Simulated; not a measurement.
# P2C3: a trial structure relaxed, part 3 of 4

The task: take a trial cell of P2C3 to zero force and stress.

DFT PBE, scalar-relativistic, plane waves, PAW. Earlier steps stand in the parts before.

**5. Spin check on a coarse mesh**

File input.yaml:

```yaml
crystal:
  lattice:
    - [2.9332198203, 0.0, 0.0]
    - [-1.4666099101, 2.5402428792, 0.0]
    - [0.0, 0.0, 7.9386330002]
  atoms:
    - { symbol: P, position: [0.0, 0.0, 0.0] }
    - { symbol: P, position: [0.3333333333, 0.6666666667, 0.5] }
    - { symbol: C, position: [0.6666666667, 0.3333333333, 0.1195810054], spin: 1.0 }
    - { symbol: C, position: [0.6666666667, 0.3333333333, 0.8804189946], spin: 1.0 }
    - { symbol: C, position: [0.0, 0.0, 0.5], spin: 1.0 }
basis:
  ecutwfc: 420
kpoints:
  mp_grid: { grid: [6, 6, 2] }
hamiltonian:
  xc: pbe
scf:
  occupations: { method: gaussian, width: 0.1 }
  lower_state_search: "off"
output:
  forces: true
  stress: true
  eigenvalues: true
  populations: true
magnetization:
  spin_polarized: true
```

The run is started by

```bash
$ dft run input.yaml --threads 1 --pin off --max-ram 2560MiB --backend cpu --events-out ev --progress --plain --runs-dir out
```

The log of the run, shortened:

```text
[...]
SCF converged after 24 iterations
Magnetization: 0.2398 μB (11.1199 up, 10.8801 down)
Absolute magnetization: 0.2497 μB (∫|ρ↑−ρ↓|, with the PAW one-centre terms)
Spin contamination: 0.0143 ħ² per cell (⟨S²⟩ above its minimum at these occupations)
[...]
  k-point 0 ↑: bands = ["-10.9446", "-10.7077", "-3.0057", "1.0569", "2.7988", "2.7988", "4.0724", "5.1138", "5.1138", "9.7597", "10.0759", "10.0759", "10.5670", "10.8906", "11.5252", "11.5252", "12.1047", "12.1047"]
[...]
--- Löwdin populations: 5 sites ---
  site symbol       q [e]    m [muB]
     0      P      3.6753    -0.0059
     1      P      3.8041     0.1543
     2      C      4.6191     0.0123
     3      C      4.6191     0.0123
     4      C      4.8449     0.0539
  spilling = 0.019892 (of n_electrons = 22.000000)
```

Run time: 10 s. Hardware: 1 thread of Intel Xeon at 2.70GHz, shared host; peak memory 0.33 GiB.

By site:

```
atom  moment in the atom's sphere (μB)  Löwdin electrons
  P1                              0.00              3.68
  P2                              0.04              3.80
  C3                              0.01              4.62
  C4                              0.01              4.62
  C5                              0.03              4.84
```

The Löwdin counts miss 0.44 of the 22 electrons, which the atomic orbitals do not span, so they are no charges.

The same cell is solved with trial moments on C. The largest site moment that stays is 0.04 μB and the cell's total 0.24 μB. The workflow keeps spin only above 0.25 μB on a site, so the next run goes without spin.

**6. Relaxation on the finer mesh**

The end of the coarse run is made exact in the group found at a tolerance of 0.06 Å and reduced to its primitive cell.

File input.yaml:

```yaml
crystal:
  lattice:
    - [2.9332198203, 0.0, 0.0]
    - [-1.4666099101, 2.5402428792, 0.0]
    - [0.0, 0.0, 7.9386330002]
  atoms:
    - { symbol: P, position: [0.0, 0.0, 0.0] }
    - { symbol: P, position: [0.3333333333, 0.6666666667, 0.5] }
    - { symbol: C, position: [0.6666666667, 0.3333333333, 0.1195810054] }
    - { symbol: C, position: [0.6666666667, 0.3333333333, 0.8804189946] }
    - { symbol: C, position: [0.0, 0.0, 0.5] }
basis:
  ecutwfc: 420
kpoints:
  mp_grid: { grid: [12, 12, 6] }
hamiltonian:
  xc: pbe
scf:
  occupations: { method: gaussian, width: 0.1 }
output:
  forces: true
  stress: true
  eigenvalues: true
relax:
  adjacent_minimum: "off"
  f_tol: 0.01
  max_steps: 80
  cell: { stress_tol: 0.05 }
```

The run is started by

```bash
$ dft run input.yaml --threads 1 --pin off --max-ram 2560MiB --backend cpu --events-out ev --progress --plain --runs-dir out
```

The log of the run:

```text
Warning: RAYON_NUM_THREADS=1 ignored (pool sized by the plan → 1); use --threads N
Engine: dft, x86_64-unknown-linux-gnu
Pseudopotentials: kind: paw
Pseudopotential: P, paw, valence charge 5, recommended cutoff 420 eV (normal), P.paw
Pseudopotential: C, paw, valence charge 4, recommended cutoff 420 eV (normal), C.paw
Functional definition: PBE
  parameter kappa = 0.804
  parameter beta = 0.06672455060314922
  exchange = pbe_x(kappa = kappa, mu = beta*pi^2/3)
  correlation = pbe_c(beta = beta)
Crystal: 5 atoms, lattice volume = 59.151 Å³
Basis set: ecut = 420 eV, 1155 PW (Γ), exchange–correlation on 40×40×108 points (8 copies of the dense FFT grid, shifted against one another)
Bands: 16, of which v1, the nominal top of the filled ones, is band 11 counted from 1 (10 counted from 0)
Symmetry: 12 space group operations
Space group: P-6m2 (ITA 187), of the structure as read, at distance tolerance 3.9e-5 Å
k-points: 76 of 864 (time reversal used)
Non-local potential: P, projectors of the file, l = 0: 2, l = 1: 2, l = 2: 2
Non-local potential: C, projectors of the file, l = 0: 2, l = 1: 2, l = 2: 1
PAW form: soft (Blöchl's): semilocal exchange-correlation on the pseudo side does not see the compensation charge
PAW one-centre angular grid: P, 110 points (default); XC on 64 Gauss nodes
PAW one-centre angular grid: C, 110 points (default); XC on 64 Gauss nodes
Initial density: superposition of atomic densities (neutral atoms: chi_scale 0, normalization atom), corrected by the library's trained network
Initial wavefunctions: pseudopotential atomic-orbital guess
Functional: x = pbe(κ = 0.804, μ = 0.2195149727645171), c = pbe(β = 0.06672455060314922)
SCF iter   1: F=—  HF=-2256.225418 eV  |F-HF|=—  |Δ(HF+E_count)|=         —  Δρ=2.55e-2  dr2=2.16e0  ethr=1.77e-3  ⟨swp⟩=6.9  Hψ=8222  notcnv=0
preconditioner: auto → none  [metal: Δε(μ)=0.040 eV  Ē_g=11.057 eV  σ=0.100 eV  W_gap=0.22  n_scr=4 (ndim 8)  ℏωp=22.6 eV  f_vac=0.000  D(μ)=1.94/eV (n_scr^D=6)  sad-step TF]
SCF iter   2: F=—  HF=-2256.192398 eV  |F-HF|=—  |Δ(HF+E_count)|=   3.30e-2  Δρ=2.09e-2  dr2=1.86e0  ethr=1.77e-3  ⟨swp⟩=1.3  Hψ=1851  notcnv=0  defer=1
SCF iter   3: F=—  HF=-2256.051301 eV  |F-HF|=—  |Δ(HF+E_count)|=   1.41e-1  Δρ=8.64e-3  dr2=1.02e-1  ethr=1.77e-3  ⟨swp⟩=2.6  Hψ=2084  notcnv=0  defer=8
SCF iter   4: F=—  HF=-2256.043355 eV  |F-HF|=—  |Δ(HF+E_count)|=   7.95e-3  Δρ=2.43e-3  dr2=3.09e-3  ethr=4.64e-4  ⟨swp⟩=1.6  Hψ=1918  notcnv=0  defer=50
SCF iter   5: F=—  HF=-2256.043203 eV  |F-HF|=—  |Δ(HF+E_count)|=   1.51e-4  Δρ=8.92e-4  dr2=7.90e-4  ethr=1.40e-5  ⟨swp⟩=2.6  Hψ=2002  notcnv=0  defer=50
SCF iter   6: F=—  HF=-2256.043107 eV  |F-HF|=—  |Δ(HF+E_count)|=   9.69e-5  Δρ=2.12e-4  dr2=1.48e-5  ethr=3.59e-6  ⟨swp⟩=2.2  Hψ=1632  notcnv=0  defer=50
SCF iter   7: F=—  HF=-2256.043107 eV  |F-HF|=—  |Δ(HF+E_count)|=   4.65e-7  Δρ=5.64e-5  dr2=9.44e-7  ethr=6.71e-8  ⟨swp⟩=2.2  Hψ=1966  notcnv=0  defer=50
SCF iter   8: F=-2256.043108 eV  HF=-2256.043108 eV  |F-HF|=3.23e-8  |Δ(HF+E_count)|=   7.72e-7  Δρ=9.81e-6  dr2=7.74e-8  ethr=4.55e-10  ⟨swp⟩=10.2  Hψ=7324  notcnv=0
SCF 1 converged in 8 iterations: F = -2256.043108 eV  dr2 = 7.74e-8
relax step   1: F+E_penalty+E_count = -2256.04310772 eV  Δ(F+E_penalty+E_count) = +0.000e0 eV  max|allowed force component| = 6.282e-2 eV/Å  Δτ_max = 0.0000 Å  P = -0.001 GPa  Ω = 59.151 Å³  (8 SCF iters, dr2 threshold 1.00e-7 eV, accepted)
Crystal: 5 atoms, lattice volume = 59.484 Å³
Initial density: handed on by an earlier stage of this run
Initial wavefunctions: those handed on with the density
iter 1 solved again at ethr=3.69e-6 eV; its pass at ethr=3.10e-3 eV (dr2=8.12e-4 eV) is discarded
SCF iter   1: F=—  HF=-2256.043345 eV  |F-HF|=—  |Δ(HF+E_count)|=         —  Δρ=8.73e-4  dr2=7.64e-4  ethr=3.69e-6  ⟨swp⟩=2.8  Hψ=8948  notcnv=0
preconditioner: auto → none  [metal: Δε(μ)=0.009 eV  Ē_g=11.095 eV  σ=0.100 eV  W_gap=0.05  n_scr=4 (ndim 8)  ℏωp=22.6 eV  f_vac=0.000  D(μ)=2.57/eV (n_scr^D=24)]
SCF iter   2: F=—  HF=-2256.043217 eV  |F-HF|=—  |Δ(HF+E_count)|=   1.27e-4  Δρ=3.02e-4  dr2=1.70e-4  ethr=3.47e-6  ⟨swp⟩=2.1  Hψ=1707  notcnv=0
SCF iter   3: F=—  HF=-2256.043214 eV  |F-HF|=—  |Δ(HF+E_count)|=   3.49e-6  Δρ=1.66e-4  dr2=2.91e-5  ethr=7.71e-7  ⟨swp⟩=1.1  Hψ=1242  notcnv=0
SCF iter   4: F=—  HF=-2256.043211 eV  |F-HF|=—  |Δ(HF+E_count)|=   2.69e-6  Δρ=7.11e-5  dr2=3.55e-6  ethr=1.32e-7  ⟨swp⟩=2.2  Hψ=1710  notcnv=0
iter 5 did not close the SCF: its close was put off for the readings that it lacked (scf_convergence_deferred on its scf_iter line)
SCF iter   5: F=-2256.043211 eV  HF=-2256.043211 eV  |F-HF|=9.77e-9  |Δ(HF+E_count)|=   3.80e-7  Δρ=1.42e-5  dr2=7.92e-8  ethr=1.61e-8  ⟨swp⟩=1.4  Hψ=1431  notcnv=0
SCF iter   6: F=-2256.043211 eV  HF=-2256.043211 eV  |F-HF|=2.51e-10  |Δ(HF+E_count)|=   5.54e-8  Δρ=2.31e-6  dr2=2.51e-9  ethr=3.60e-10  ⟨swp⟩=4.4  Hψ=6008  notcnv=0
SCF 2 converged in 6 iterations: F = -2256.043211 eV  dr2 = 2.51e-9
relax step   2: F+E_penalty+E_count = -2256.04321147 eV  Δ(F+E_penalty+E_count) = -1.038e-4 eV  max|allowed force component| = 4.222e-2 eV/Å  Δτ_max = 0.0045 Å  P = +0.039 GPa  Ω = 59.484 Å³  energy of the carried Pulay correction = -5.312e-4 eV  (6 SCF iters, dr2 threshold 5.00e-7 eV, accepted)
Crystal: 5 atoms, lattice volume = 59.640 Å³
Basis set: ecut = 420 eV, 1167 PW (Γ), exchange–correlation on 40×40×108 points (8 copies of the dense FFT grid, shifted against one another)
iter 1 solved again at ethr=1.54e-6 eV; its pass at ethr=3.10e-3 eV (dr2=3.40e-4 eV) is discarded
SCF iter   1: F=—  HF=-2256.043174 eV  |F-HF|=—  |Δ(HF+E_count)|=         —  Δρ=5.01e-4  dr2=3.35e-4  ethr=1.54e-6  ⟨swp⟩=2.2  Hψ=8516  notcnv=0
preconditioner: auto → none  [metal: Δε(μ)=0.007 eV  Ē_g=11.089 eV  σ=0.100 eV  W_gap=0.04  n_scr=4 (ndim 8)  ℏωp=22.6 eV  f_vac=0.000  D(μ)=2.58/eV (n_scr^D=24)]
SCF iter   2: F=—  HF=-2256.043133 eV  |F-HF|=—  |Δ(HF+E_count)|=   4.14e-5  Δρ=1.80e-4  dr2=6.15e-5  ethr=1.52e-6  ⟨swp⟩=2.2  Hψ=1565  notcnv=0
SCF iter   3: F=—  HF=-2256.043131 eV  |F-HF|=—  |Δ(HF+E_count)|=   1.22e-6  Δρ=9.47e-5  dr2=1.24e-5  ethr=2.79e-7  ⟨swp⟩=1.4  Hψ=1331  notcnv=0
SCF iter   4: F=—  HF=-2256.043130 eV  |F-HF|=—  |Δ(HF+E_count)|=   1.43e-6  Δρ=3.80e-5  dr2=1.34e-6  ethr=5.65e-8  ⟨swp⟩=2.2  Hψ=1605  notcnv=0
iter 5 did not close the SCF: its close was put off for the readings that it lacked (scf_convergence_deferred on its scf_iter line)
SCF iter   5: F=-2256.043130 eV  HF=-2256.043130 eV  |F-HF|=2.54e-9  |Δ(HF+E_count)|=   4.67e-8  Δρ=9.09e-6  dr2=2.98e-8  ethr=6.07e-9  ⟨swp⟩=1.4  Hψ=1385  notcnv=0
SCF iter   6: F=-2256.043130 eV  HF=-2256.043130 eV  |F-HF|=6.08e-10  |Δ(HF+E_count)|=   1.69e-8  Δρ=1.53e-6  dr2=6.85e-10  ethr=1.35e-10  ⟨swp⟩=4.4  Hψ=5979  notcnv=0
SCF 3 converged in 6 iterations: F = -2256.043130 eV  dr2 = 6.85e-10
relax step   3: F+E_penalty+E_count = -2256.04312997 eV  Δ(F+E_penalty+E_count) = +8.150e-5 eV  max|allowed force component| = 1.471e-2 eV/Å  Δτ_max = 0.0010 Å  P = +0.062 GPa  Ω = 59.640 Å³  energy of the carried Pulay correction = -7.782e-4 eV  (6 SCF iters, dr2 threshold 2.22e-7 eV, accepted)
Crystal: 5 atoms, lattice volume = 59.657 Å³
iter 1 solved again at ethr=3.23e-7 eV; its pass at ethr=3.10e-3 eV (dr2=7.11e-5 eV) is discarded
SCF iter   1: F=—  HF=-2256.043130 eV  |F-HF|=—  |Δ(HF+E_count)|=         —  Δρ=2.69e-4  dr2=7.34e-5  ethr=3.23e-7  ⟨swp⟩=1.5  Hψ=7682  notcnv=0
preconditioner: auto → none  [metal: Δε(μ)=0.013 eV  Ē_g=11.081 eV  σ=0.100 eV  W_gap=0.07  n_scr=4 (ndim 8)  ℏωp=22.5 eV  f_vac=0.000  D(μ)=2.57/eV (n_scr^D=24)]
SCF iter   2: F=—  HF=-2256.043118 eV  |F-HF|=—  |Δ(HF+E_count)|=   1.24e-5  Δρ=8.61e-5  dr2=3.96e-6  ethr=3.23e-7  ⟨swp⟩=2.0  Hψ=1742  notcnv=0
SCF iter   3: F=—  HF=-2256.043117 eV  |F-HF|=—  |Δ(HF+E_count)|=   9.14e-7  Δρ=2.71e-5  dr2=2.66e-6  ethr=1.80e-8  ⟨swp⟩=2.0  Hψ=1959  notcnv=0
SCF iter   4: F=—  HF=-2256.043116 eV  |F-HF|=—  |Δ(HF+E_count)|=   1.91e-7  Δρ=1.28e-5  dr2=3.98e-8  ethr=1.21e-8  ⟨swp⟩=1.0  Hψ=1217  notcnv=0
iter 5 did not close the SCF: its close was put off for the readings that it lacked (scf_convergence_deferred on its scf_iter line)
SCF iter   5: F=-2256.043116 eV  HF=-2256.043116 eV  |F-HF|=3.44e-10  |Δ(HF+E_count)|=  5.57e-10  Δρ=2.01e-6  dr2=1.07e-9  ethr=1.81e-10  ⟨swp⟩=2.1  Hψ=1927  notcnv=0
SCF iter   6: F=-2256.043116 eV  HF=-2256.043116 eV  |F-HF|=5.46e-12  |Δ(HF+E_count)|=  7.10e-10  Δρ=2.93e-7  dr2=4.15e-11  ethr=4.87e-12  ⟨swp⟩=3.5  Hψ=5326  notcnv=0
the search or the solves at the SCF's close seem to have found levels that the self-consistency loop had missed (the run counts 1). By its estimate they hold under 1e-12 electrons; where the run keeps them, the occupations were computed again with them
SCF 4 converged in 6 iterations: F = -2256.043116 eV  dr2 = 4.15e-11
relax step   4: F+E_penalty+E_count = -2256.04311646 eV  Δ(F+E_penalty+E_count) = +1.352e-5 eV  max|allowed force component| = 3.701e-3 eV/Å  Δτ_max = 0.0013 Å  P = -0.051 GPa  Ω = 59.657 Å³  energy of the carried Pulay correction = -8.046e-4 eV  (6 SCF iters, dr2 threshold 1.35e-8 eV, accepted)
Crystal: 5 atoms, lattice volume = 59.639 Å³
iter 1 solved again at ethr=3.43e-8 eV; its pass at ethr=3.10e-3 eV (dr2=7.55e-6 eV) is discarded
SCF iter   1: F=—  HF=-2256.043150 eV  |F-HF|=—  |Δ(HF+E_count)|=         —  Δρ=8.81e-5  dr2=7.52e-6  ethr=3.43e-8  ⟨swp⟩=1.7  Hψ=7736  notcnv=0
preconditioner: auto → none  [metal: Δε(μ)=0.017 eV  Ē_g=11.084 eV  σ=0.100 eV  W_gap=0.09  n_scr=4 (ndim 8)  ℏωp=22.6 eV  f_vac=0.000  D(μ)=2.58/eV (n_scr^D=24)]
SCF iter   2: F=—  HF=-2256.043148 eV  |F-HF|=—  |Δ(HF+E_count)|=   1.80e-6  Δρ=2.43e-5  dr2=4.12e-7  ethr=3.42e-8  ⟨swp⟩=2.2  Hψ=1950  notcnv=0
SCF iter   3: F=—  HF=-2256.043148 eV  |F-HF|=—  |Δ(HF+E_count)|=   8.48e-8  Δρ=6.55e-6  dr2=1.71e-7  ethr=1.87e-9  ⟨swp⟩=2.0  Hψ=1967  notcnv=0
iter 4 did not close the SCF: its close was put off for the readings that it lacked (scf_convergence_deferred on its scf_iter line)
SCF iter   4: F=-2256.043148 eV  HF=-2256.043148 eV  |F-HF|=1.18e-9  |Δ(HF+E_count)|=   1.07e-8  Δρ=3.13e-6  dr2=4.99e-9  ethr=7.77e-10  ⟨swp⟩=1.0  Hψ=1219  notcnv=0
iter 5 did not close the SCF: its close was put off for the readings that it lacked (scf_convergence_deferred on its scf_iter line)
SCF iter   5: F=-2256.043148 eV  HF=-2256.043148 eV  |F-HF|=3.87e-11  |Δ(HF+E_count)|=  1.15e-10  Δρ=6.48e-7  dr2=1.68e-10  ethr=2.27e-11  ⟨swp⟩=2.1  Hψ=1887  notcnv=0
SCF iter   6: F=-2256.043148 eV  HF=-2256.043148 eV  |F-HF|=1.23e-11  |Δ(HF+E_count)|=  1.11e-10  Δρ=1.55e-7  dr2=2.14e-11  ethr=1.00e-12  ⟨swp⟩=2.8  Hψ=4781  notcnv=0
SCF 5 converged in 6 iterations: F = -2256.043148 eV  dr2 = 2.14e-11
relax step   5: F+E_penalty+E_count = -2256.04314805 eV  Δ(F+E_penalty+E_count) = -3.160e-5 eV  max|allowed force component| = 1.291e-4 eV/Å  Δτ_max = 0.0001 Å  P = +0.000 GPa  Ω = 59.639 Å³  energy of the carried Pulay correction = -7.763e-4 eV  (6 SCF iters, dr2 threshold 1.07e-8 eV, accepted)
Initial wavefunctions: pseudopotential atomic-orbital guess (no wavefunctions were taken with the density)
iter 1 solved again at ethr=1.04e-6 eV; its pass at ethr=3.10e-3 eV (dr2=2.29e-4 eV) is discarded
SCF iter   1: F=—  HF=-2256.044040 eV  |F-HF|=—  |Δ(HF+E_count)|=         —  Δρ=4.29e-5  dr2=1.63e-7  ethr=1.04e-6  ⟨swp⟩=3.6  Hψ=11743  notcnv=0
eigensolver tolerance schedule: the retry pair's looser diagonalisation over-reported the residual by 1403.93 of it (diagonalisation noise at 0.90 of the residual, at the tolerance the schedule requests for it); recorded, not acted on — ethr = c·dr2/N_el stays at c = 1.0e-1
preconditioner: auto → none  [metal: Δε(μ)=0.016 eV  Ē_g=11.084 eV  σ=0.100 eV  W_gap=0.09  n_scr=4 (ndim 8)  ℏωp=22.6 eV  f_vac=0.000  D(μ)=2.58/eV (n_scr^D=24)]
SCF iter   2: F=—  HF=-2256.044040 eV  |F-HF|=—  |Δ(HF+E_count)|=   8.64e-8  Δρ=2.13e-5  dr2=3.30e-8  ethr=7.42e-10  ⟨swp⟩=3.1  Hψ=2423  notcnv=0
SCF iter   3: F=—  HF=-2256.044040 eV  |F-HF|=—  |Δ(HF+E_count)|=   2.71e-7  Δρ=3.23e-6  dr2=1.05e-8  ethr=1.50e-10  ⟨swp⟩=2.0  Hψ=1996  notcnv=0
SCF iter   4: F=—  HF=-2256.044040 eV  |F-HF|=—  |Δ(HF+E_count)|=   1.98e-9  Δρ=1.44e-6  dr2=1.99e-9  ethr=4.76e-11  ⟨swp⟩=2.0  Hψ=1665  notcnv=0
SCF iter   5: F=—  HF=-2256.044040 eV  |F-HF|=—  |Δ(HF+E_count)|=  8.84e-10  Δρ=3.86e-7  dr2=5.67e-11  ethr=9.05e-12  ⟨swp⟩=1.3  Hψ=1314  notcnv=0
SCF iter   6: F=-2256.044040 eV  HF=-2256.044040 eV  |F-HF|=4.09e-12  |Δ(HF+E_count)|=  8.73e-11  Δρ=8.71e-8  dr2=1.95e-12  ethr=1.00e-12  ⟨swp⟩=6.6  Hψ=5649  notcnv=0
SCF 6 converged in 6 iterations: F = -2256.044040 eV  dr2 = 1.95e-12
relax step   6: F+E_penalty+E_count = -2256.04404034 eV  Δ(F+E_penalty+E_count) = -8.923e-4 eV  max|allowed force component| = 6.496e-4 eV/Å  Δτ_max = 0.0000 Å  P = +0.022 GPa  Ω = 59.639 Å³  stress off target by 4.42e-2 GPa  SCF on the basis re-selected at this cell (its energy is not comparable with the rows above)  (6 SCF iters)
basis re-selected at this cell: Δ(F+E_penalty+E_count) = -8.923e-4 eV, ΔP = +0.022 GPa vs the last step (what re-selecting the basis moved, of the pressure what is left beyond the Pulay correction that the steps carried, after the strain that the cell walked since its last selection, with what the two solves' SCF thresholds leave and, on support functions, any second-order correction that the steps lacked; it is no measure of the basis error at this ecutwfc). This SCF's stress stands 4.42e-2 GPa from its target on what of the cell is left free (relax.cell.stress_tol is 5.00e-2 GPa) and its largest allowed force component is 6.50e-4 eV/Å (relax.f_tol is 1.00e-2 eV/Å): within both
SCF converged after 6 iterations
Free energy (F): -2256.044040 eV
Harris-Foulkes:  -2256.044040 eV  (|F-HF|=4.09e-12)
Internal energy: -2256.031141 eV  (E = F + TS)
E sigma→0 (E₀):  -2256.037591 eV
Entropy (-TS):   -0.012899 eV (-2.580 meV/atom)
Fermi energy:    8.541033 eV
--- Per-component energies (eV) ---
  E_band       = 3.994617
  E_kinetic    = 410.973009
  E_local      = -559.887747  (includes V_loc(G=0)·N_el)
  E_nonlocal   = 146.398001
  E_hartree    = 170.109318
  E_xc         = -268.240449
  E_vxc        = -301.554816  (∫ρ·V_xc dr)
  E_paw        = -1433.933768  (= ΣΔE_a)
  E_vpaw       = -32.152479  (= ΣTr[D̂ρ^β])
  E_aug_tail   = 0.000022  (compensation charges beyond the density's cutoff)
  E_ewald      = -721.449527
  E_smearing   = -0.012899  (= −TS)
  E_closure    = 0.000000  (closes the sum)
  Σ components = -2256.044040   (vs F -2256.044040, Δ=0.00e0)
--- Forces (eV/Å), atoms counted from 1 ---
  atom   1  P      0.00000000     0.00000000    -0.00000000
  atom   2  P      0.00000000     0.00000000    -0.00000000
  atom   3  C     -0.00000000     0.00000000    -0.00064965
  atom   4  C     -0.00000000     0.00000000     0.00064965
  atom   5  C      0.00000000     0.00000000     0.00000000
  max |Σ_I F_I| component: 2.96e-16 eV/Å
--- Stress (GPa, compression-positive) ---
        0.010707      -0.000000       0.000000
        0.000000       0.010707       0.000000
        0.000000       0.000000       0.044211
  P = ⅓ Tr σ = 0.0219 GPa (0.219 kbar)
--- Band table (eV; the first three rows and the last of 76) ---
  k-point 0: bands = ["-11.0246", "-10.7946", "-3.1123", "1.0216", "2.6921", "2.6921", "3.9769", "5.0590", "5.0590", "9.6994", "9.9799", "9.9799", "10.3742", "10.8869", "11.4689", "11.4689"]
  k-point 1: bands = ["-11.0173", "-10.8029", "-3.0914", "0.9064", "2.6922", "2.6922", "4.1733", "5.0591", "5.0591", "9.6687", "9.9168", "9.9786", "9.9786", "11.2138", "11.4731", "11.4731"]
  k-point 2: bands = ["-11.0007", "-10.8216", "-3.0482", "0.6995", "2.6921", "2.6921", "4.5675", "5.0591", "5.0591", "9.2198", "9.7360", "9.9752", "9.9752", "11.4815", "11.4815", "11.4970"]
  k-point 75: bands = ["-6.6892", "-6.0296", "-4.9764", "-3.9671", "-2.2977", "-0.8492", "0.9972", "3.0250", "5.5126", "5.8120", "6.3997", "7.0020", "12.1913", "13.2689", "14.0995", "14.1588"]
--- Relaxed structure (5 steps of the walk, 5 accepted, 1 SCFs on fresh bases) ---
  F+E_penalty+E_count = -2256.04404034 eV   max|allowed force component| = 6.496e-4 eV/Å   (the final SCF, on the basis selected at the relaxed cell)
  cell:  # Å, volume = 59.6388 Å³
    - [2.931390122713558, -2.8849577113163065e-11, 0.0]
    - [-1.4656950613317945, 2.5386583146871486, 0.0]
    - [0.0, 0.0, 8.014025097384417]
  atoms:
    - { symbol: P, position: [-2.368475786026404e-17, -1.480297366145333e-17, 0.0] }
    - { symbol: P, position: [0.33333333333333337, 0.6666666666666669, 0.5000000000000001] }
    - { symbol: C, position: [0.6666666666666666, 0.3333333333333334, 0.1190330959112408] }
    - { symbol: C, position: [0.6666666666666666, 0.3333333333333334, 0.8809669040887593] }
    - { symbol: C, position: [-2.3684757860264077e-17, -1.4802973661453364e-17, 0.5000000000000001] }
```

Run time: 64 s. Hardware: 1 thread of Intel Xeon at 2.70GHz, shared host; peak memory 0.41 GiB.

Relaxation path:

```csv
step,E - E(step 1) (eV/cell),largest force component (eV/Å),pressure (GPa),volume (Å³)
1,0.0000,0.0628,0.00,59.15
2,-0.0001,0.0422,0.04,59.48
3,0.0000,0.0147,0.06,59.64
4,0.0000,0.0037,-0.05,59.66
5,0.0000,0.0001,0.00,59.64
6,-0.0009,0.0006,0.02,59.64
```

Step 1 is the start. Step 6 repeats the geometry before it on a plane-wave basis chosen anew for that cell, so its energy need not be comparable with the rows above.

|  | before | after | change |
| --- | --- | --- | --- |
| a (Å) | 2.933 | 2.931 | -0.1 % |
| b (Å) | 2.933 | 2.931 | -0.1 % |
| c (Å) | 7.939 | 8.014 | +0.9 % |
| volume (Å³/atom) | 11.83 | 11.93 | +0.8 % |
| shortest distance (Å) | 1.693 | 1.692 | -0.1 % |
| space group (0.01 Å) | P-6m2 | P-6m2 | same |

Forces and stress were held to the start's 12 operations: a distortion of lower symmetry was not tested.

**7. The same system, input altered**

File input.yaml:

```yaml
crystal:
  lattice:
    - [2.9313901227, 0.0, 0.0]
    - [-1.4656950613, 2.5386583147, 0.0]
    - [0.0, 0.0, 8.0140250974]
  atoms:
    - { symbol: P, position: [0.0, 0.0, 0.0] }
    - { symbol: P, position: [0.3333333333, 0.6666666667, 0.5] }
    - { symbol: C, position: [0.6666666667, 0.3333333333, 0.1190330959] }
    - { symbol: C, position: [0.6666666667, 0.3333333333, 0.8809669041] }
    - { symbol: C, position: [0.0, 0.0, 0.5] }
basis:
  ecutwfc: 420
kpoints:
  mp_grid: { grid: [12, 12, 6] }
hamiltonian:
  xc: pbe
  pseudopotentials: { kind: nc }
scf:
  occupations: { method: gaussian, width: 0.1 }
  max_iter: 100
output:
  forces: true
  eigenvalues: true
  stress: true
magnetization:
  spin_polarized: true
  spin_orbit: true
```

The run is started by

```bash
$ dft run input.yaml --threads 1 --pin off --max-ram 2560MiB --backend cpu --events-out ev --progress --plain --runs-dir out
```

The log of the run:

```text
Error: 2 input errors — fix all and re-run
  1. inconsistent input (magnetization.spin_orbit, magnetization.noncollinear): true requires noncollinear: true — spin–orbit coupling acts on 2-spinor wavefunctions; set both flags
  2. inconsistent input (magnetization.spin_orbit, hamiltonian.pseudopotentials.kind): true requires a fully-relativistic hamiltonian.pseudopotentials.kind (nc_fr or paw_fr), or kind: all_electron without datasets and paw, which then solves Dirac's equation on LAPW. paw_fr resolves this project's PAW files (source: dft) by j as it reads them
```

Run time: 0.05 s. Hardware: 1 thread of Intel Xeon at 2.70GHz, shared host; peak memory 0.037 GiB.

(Continued in part 4 of 4.)
